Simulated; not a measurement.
# BeBH (triplet): the correlation ladder at scale of all distances = 2.397, cc-pVDZ, part 2 of 2

Gaussian basis; cc-pVDZ, core rule «outside noble gas», up to 2 orbitals frozen.

## (11) CASSCF and MRCISD+Q, 6 electrons in 9 orbitals

Input file in.yaml:

```yaml
crystal:
  periodic: [false, false, false]
  atoms:
    - {symbol: B, position_ang: [0.000000, 0.000000, 0.498111]}
    - {symbol: Be, position_ang: [0.000000, 0.000000, -3.847202]}
    - {symbol: H, position_ang: [0.000000, 0.000000, 3.349091]}
basis:
  gaussian: {orbitals: cc-pVDZ}
magnetization: {spin_polarized: false, initial_magnetization: 2}
correlation: {method: fic_mrcisd_q, electrons: outside_noble_gas, active_space: {window: {electrons: 6, orbitals: 9}, shells: [{species: B, l: s, shell: 2}, {species: B, l: p, shell: 2}, {species: Be, l: s, shell: 2}, {species: Be, l: p, shell: 2}, {species: H, l: s, shell: 1}]}}
```

On the command line:

```sh
dft run in.yaml --threads 1 --pin off --events-out ev --progress --plain --max-ram 2393MiB
```

Output (excerpt; [...] marks lines left out):

```text
Functional definition: HF
  name "HF"
  cite "Fock, Z. Phys. 61, 126 (1930) doi:10.1007/BF01340294"
  parent pbe
[...]
555 factors; integrals over basis functions are off by at most 2.0e-7 eV
[...]
mean field -1077.50829270 eV, -39.5976993952 hartree, gradient 4.3e-6 eV, S^2 2.000000; 9 other end points of the search recorded, 0 dependent functions left out
reference -1077.50829270 eV, -39.5976993952 hartree; 6, 4 occupied and 27, 29 virtual orbitals, 555 factors
state -1079.59823597 eV, -39.6745033938 hartree
contracted CI cycle   1: correlation 0.00000000 eV, 0.0000000000 hartree, residual 5.47e0 eV
contracted CI cycle   2: correlation -0.83057274 eV, -0.0305229851 hartree, residual 1.10e0 eV
contracted CI cycle   3: correlation -0.85976602 eV, -0.0315958184 hartree, residual 1.95e-1 eV
contracted CI cycle   4: correlation -0.86080624 eV, -0.0316340458 hartree, residual 5.89e-2 eV
contracted CI cycle   5: correlation -0.86089278 eV, -0.0316372261 hartree, residual 1.11e-2 eV
contracted CI cycle   6: correlation -0.86089576 eV, -0.0316373355 hartree, residual 2.53e-3 eV
contracted CI cycle   7: correlation -0.86089591 eV, -0.0316373413 hartree, residual 6.33e-4 eV
state -1079.59823597 eV, -39.6745033938 hartree; corrected -1080.48132409 eV, -39.7069562837 hartree
Total energy: -1080.48132409 eV, -39.7069562837 hartree
Checks for a lower state left out: starts, orbital_swaps
```

Wall time 4.5 s (1 thread of Arm Neoverse V1, shared host); peak memory 0.33 GiB.

From the report: 1,760 determinants; active occupations 1.89, 1.80, 1.00, 1.00, 0.07, 0.07, 0.06, 0.05, 0.05.

## (12) CASSCF and MRCISD+Q(relaxed), 6 electrons in 9 orbitals

Input file in.yaml:

```yaml
crystal:
  periodic: [false, false, false]
  atoms:
    - {symbol: B, position_ang: [0.000000, 0.000000, 0.498111]}
    - {symbol: Be, position_ang: [0.000000, 0.000000, -3.847202]}
    - {symbol: H, position_ang: [0.000000, 0.000000, 3.349091]}
basis:
  gaussian: {orbitals: cc-pVDZ}
magnetization: {spin_polarized: false, initial_magnetization: 2}
correlation: {method: fic_mrcisd_q_relaxed, electrons: outside_noble_gas, active_space: {window: {electrons: 6, orbitals: 9}, shells: [{species: B, l: s, shell: 2}, {species: B, l: p, shell: 2}, {species: Be, l: s, shell: 2}, {species: Be, l: p, shell: 2}, {species: H, l: s, shell: 1}]}}
```

Launched as before.

Output (excerpt; [...] marks lines left out):

```text
Functional definition: HF
  name "HF"
  cite "Fock, Z. Phys. 61, 126 (1930) doi:10.1007/BF01340294"
  parent pbe
[...]
555 factors; integrals over basis functions are off by at most 2.0e-7 eV
[...]
mean field -1077.50829270 eV, -39.5976993952 hartree, gradient 4.3e-6 eV, S^2 2.000000; 9 other end points of the search recorded, 0 dependent functions left out
reference -1077.50829270 eV, -39.5976993952 hartree; 6, 4 occupied and 27, 29 virtual orbitals, 555 factors
state -1079.59823597 eV, -39.6745033938 hartree
contracted CI cycle   1: correlation -0.00000000 eV, -0.0000000000 hartree, residual 5.47e0 eV
contracted CI cycle   2: correlation -0.83057274 eV, -0.0305229851 hartree, residual 1.14e0 eV
contracted CI cycle   3: correlation -0.86190515 eV, -0.0316744300 hartree, residual 4.21e-1 eV
contracted CI cycle   4: correlation -0.86688236 eV, -0.0318573391 hartree, residual 1.35e-1 eV
contracted CI cycle   5: correlation -0.86736742 eV, -0.0318751649 hartree, residual 5.49e-2 eV
contracted CI cycle   6: correlation -0.86746816 eV, -0.0318788669 hartree, residual 1.96e-2 eV
contracted CI cycle   7: correlation -0.86748053 eV, -0.0318793216 hartree, residual 8.87e-3 eV
contracted CI cycle   8: correlation -0.86748385 eV, -0.0318794435 hartree, residual 4.91e-3 eV
contracted CI cycle   9: correlation -0.86748483 eV, -0.0318794796 hartree, residual 2.60e-3 eV
contracted CI cycle  10: correlation -0.86748514 eV, -0.0318794909 hartree, residual 1.34e-3 eV
contracted CI cycle  11: correlation -0.86748520 eV, -0.0318794932 hartree, residual 6.42e-4 eV
state -1079.59823597 eV, -39.6745033938 hartree; corrected -1080.48843287 eV, -39.7072175267 hartree
Total energy: -1080.48843287 eV, -39.7072175267 hartree
Checks for a lower state left out: starts, orbital_swaps
```

It took 5.5 s on 1 thread of Arm Neoverse V1, shared host; peak memory 0.33 GiB.

From the report: 1,760 determinants; active occupations 1.89, 1.80, 1.00, 1.00, 0.07, 0.07, 0.06, 0.05, 0.05.

## (13) CASSCF and NEVPT2, 6 electrons in 9 orbitals

Input file in.yaml:

```yaml
crystal:
  periodic: [false, false, false]
  atoms:
    - {symbol: B, position_ang: [0.000000, 0.000000, 0.498111]}
    - {symbol: Be, position_ang: [0.000000, 0.000000, -3.847202]}
    - {symbol: H, position_ang: [0.000000, 0.000000, 3.349091]}
basis:
  gaussian: {orbitals: cc-pVDZ}
magnetization: {spin_polarized: false, initial_magnetization: 2}
correlation: {method: sc_nevpt2, electrons: outside_noble_gas, active_space: {window: {electrons: 6, orbitals: 9}, shells: [{species: B, l: s, shell: 2}, {species: B, l: p, shell: 2}, {species: Be, l: s, shell: 2}, {species: Be, l: p, shell: 2}, {species: H, l: s, shell: 1}]}}
```

Launched as before.

Output (excerpt; [...] marks lines left out):

```text
Functional definition: HF
  name "HF"
  cite "Fock, Z. Phys. 61, 126 (1930) doi:10.1007/BF01340294"
  parent pbe
[...]
555 factors; integrals over basis functions are off by at most 2.0e-7 eV
[...]
mean field -1077.50829270 eV, -39.5976993952 hartree, gradient 4.3e-6 eV, S^2 2.000000; 9 other end points of the search recorded, 0 dependent functions left out
reference -1077.50829270 eV, -39.5976993952 hartree; 6, 4 occupied and 27, 29 virtual orbitals, 555 factors
state -1079.59823597 eV, -39.6745033938 hartree
state -1079.59823597 eV, -39.6745033938 hartree; corrected -1080.21394543 eV, -39.6971302994 hartree
Total energy: -1080.21394543 eV, -39.6971302994 hartree
Checks for a lower state left out: starts, orbital_swaps
```

Wall time 3 s (1 thread of Arm Neoverse V1, shared host).

From the report: 1,760 determinants; active occupations 1.89, 1.80, 1.00, 1.00, 0.07, 0.07, 0.06, 0.05, 0.05.

## (14) Full CI

Input file in.yaml:

```yaml
crystal:
  periodic: [false, false, false]
  atoms:
    - {symbol: B, position_ang: [0.000000, 0.000000, 0.498111]}
    - {symbol: Be, position_ang: [0.000000, 0.000000, -3.847202]}
    - {symbol: H, position_ang: [0.000000, 0.000000, 3.349091]}
basis:
  gaussian: {orbitals: cc-pVDZ}
magnetization: {spin_polarized: false, initial_magnetization: 2}
correlation: {method: fci, electrons: outside_noble_gas}
```

The command is unchanged.

Output (excerpt; [...] marks lines left out):

```text
Functional definition: HF
  name "HF"
  cite "Fock, Z. Phys. 61, 126 (1930) doi:10.1007/BF01340294"
  parent pbe
[...]
555 factors; integrals over basis functions are off by at most 2.0e-7 eV
[...]
mean field -1077.50829270 eV, -39.5976993952 hartree, gradient 4.3e-6 eV, S^2 2.000000; 9 other end points of the search recorded, 0 dependent functions left out
[...]
determinant -1077.50829270 eV, -39.5976993952 hartree, with singles and doubles -1080.42969437 eV, -39.7050589267 hartree
determinant -1074.03618279 eV, -39.4701017095 hartree, with singles and doubles -1077.87221646 eV, -39.6110733469 hartree
2 core orbitals not correlated: weight in the atoms' cores, before any rotation towards them, 1.000 or more for the frozen orbitals, at most 0.000 for the correlated occupied ones
reference -1077.50829270 eV, -39.5976993952 hartree; 4, 2 occupied and 27, 29 virtual orbitals, 555 factors
state -1080.46818776 eV, -39.7064735325 hartree
Total energy: -1080.46818776 eV, -39.7064735325 hartree
```

Wall time 65 s (1 thread of Arm Neoverse V1, shared host); peak memory 0.72 GiB.

From the report: 5,050,836 determinants, symmetry B1.

## (15) How many determinants matter

Natural occupations of the FCI state about the gap (report; correlated orbitals 1 to 10): 1.879, 1.815, 1.000, 0.987, 0.062, 0.060, 0.060, 0.052, 0.051, 0.009. The count of effectively unpaired electrons, Σ n²(2 − n)², is 2.23; a single determinant of this spin has 2.

## (16) All levels against the top one

The yardstick is full CI for this spin, exact in this basis with these frozen cores. Rows without a time are mean-field rows or come out of runs for another level: lower rungs of the coupled-cluster runs, CASSCF and MRCISD of the multireference runs, or the Hartree-Fock search. The times of RCCSD(T), UCCSD(T) include forces.

Differences are taken before rounding.

| method | energy from the lowest ROHF (kcal/mol) | from FCI (kcal/mol) | time |
| --- | --- | --- | --- |
| ROHF | 0.00 | +68.26 |  |
| UHF | -2.46 | +65.80 | 0.48 s |
| RMP2 | -41.65 | +26.61 |  |
| UMP2 | -39.65 | +28.61 |  |
| CISD | -62.64 | +5.62 | 0.88 s |
| RCCSD | -67.36 | +0.90 |  |
| UCCSD | -67.40 | +0.85 |  |
| RCCSD(T) | -67.99 | +0.27 | 2.3 s |
| UCCSD(T) | -68.00 | +0.26 | 6 s |
| BCCD(T) | -67.99 | +0.27 | 2 s |
| RCCSDT | -68.25 | +0.01 |  |
| UCCSDT | -68.26 | 0.00 |  |
| RCCSDT(Q) | -68.26 | 0.00 | 6.5 s |
| UCCSDT(Q) | -68.26 | 0.00 | 10 s |
| CASSCF pair | -11.51 | +56.75 |  |
| NEVPT2 pair | -44.40 | +23.85 | 1.2 s |
| MRCISD pair | -64.14 | +4.12 |  |
| MRCISD+Q pair | -70.82 | -2.56 | 1.8 s |
| CASSCF valence | -48.20 | +20.06 |  |
| NEVPT2 valence | -62.40 | +5.86 | 3 s |
| MRCISD valence | -68.05 | +0.21 |  |
| MRCISD+Q valence | -68.56 | -0.30 | 4.5 s |
| MRCISD+Q(relaxed) valence | -68.73 | -0.47 | 5.5 s |
| FCI | -68.26 | 0 | 65 s |

Among the levels timed on like hardware and quicker than the yardstick, those that no quicker one beats, quickest first: UHF (0.48 s, +65.80 kcal/mol); CISD (0.88 s, +5.62 kcal/mol); MRCISD+Q pair (1.8 s, -2.56 kcal/mol); BCCD(T) (2 s, +0.27 kcal/mol); RCCSD(T) (2.3 s, +0.27 kcal/mol); UCCSD(T) (6 s, +0.26 kcal/mol); RCCSDT(Q) (6.5 s, 0.00 kcal/mol).

## (17) Outcome

The summary covers parts 1 to 2.

| quantity | value |
| --- | --- |
| FCI from the ROHF energy | -2.9600 eV |
| RMP2 from FCI | +26.61 kcal/mol |
| UMP2 from FCI | +28.61 kcal/mol |
| RCCSD from FCI | +0.90 kcal/mol |
| RCCSD(T) from FCI | +0.27 kcal/mol |
| UCCSD(T) from FCI | +0.26 kcal/mol |
| RCCSDT(Q) from FCI | 0.00 kcal/mol |
| UCCSDT(Q) from FCI | 0.00 kcal/mol |
| NEVPT2 pair from FCI | +23.85 kcal/mol |
| MRCISD+Q pair from FCI | -2.56 kcal/mol |
| NEVPT2 valence from FCI | +5.86 kcal/mol |
| levels within 1 kcal/mol (43 meV) | RCCSD, UCCSD, RCCSD(T), UCCSD(T), BCCD(T), RCCSDT, UCCSDT, RCCSDT(Q), UCCSDT(Q), MRCISD valence, MRCISD+Q valence, MRCISD+Q(relaxed) valence |
| T1 diagnostic | 0.019 |
| effectively unpaired electrons | 2.23 |

**Reading.** RCCSD(T) lands +0.27 kcal/mol from the yardstick (0.4 % of the correlation energy). MRCISD+Q pair, MRCISD+Q valence, MRCISD+Q(relaxed) valence fall below full CI: the +Q correction isn't variational, and the cores differ from full CI's. The occupations show static correlation (2.23 effectively unpaired electrons where one determinant has 2). These misses are within one basis, not against nature; the frozen cores of restricted and unrestricted runs differ, which can shift their rows.

Levels on UHF freeze UHF's core orbitals, full CI those of ROHF, so the U rows can settle a little off it for that reason alone.

With open shells the CI space here admits some higher excitations, so it is larger than plain CISD.

RCCSDT(Q) reaches 0.00 kcal/mol from the reference in 6.5 s, where FCI took 65 s; the quickest level in the cost chart, UHF, takes 0.48 s and misses by 65.80 kcal/mol.
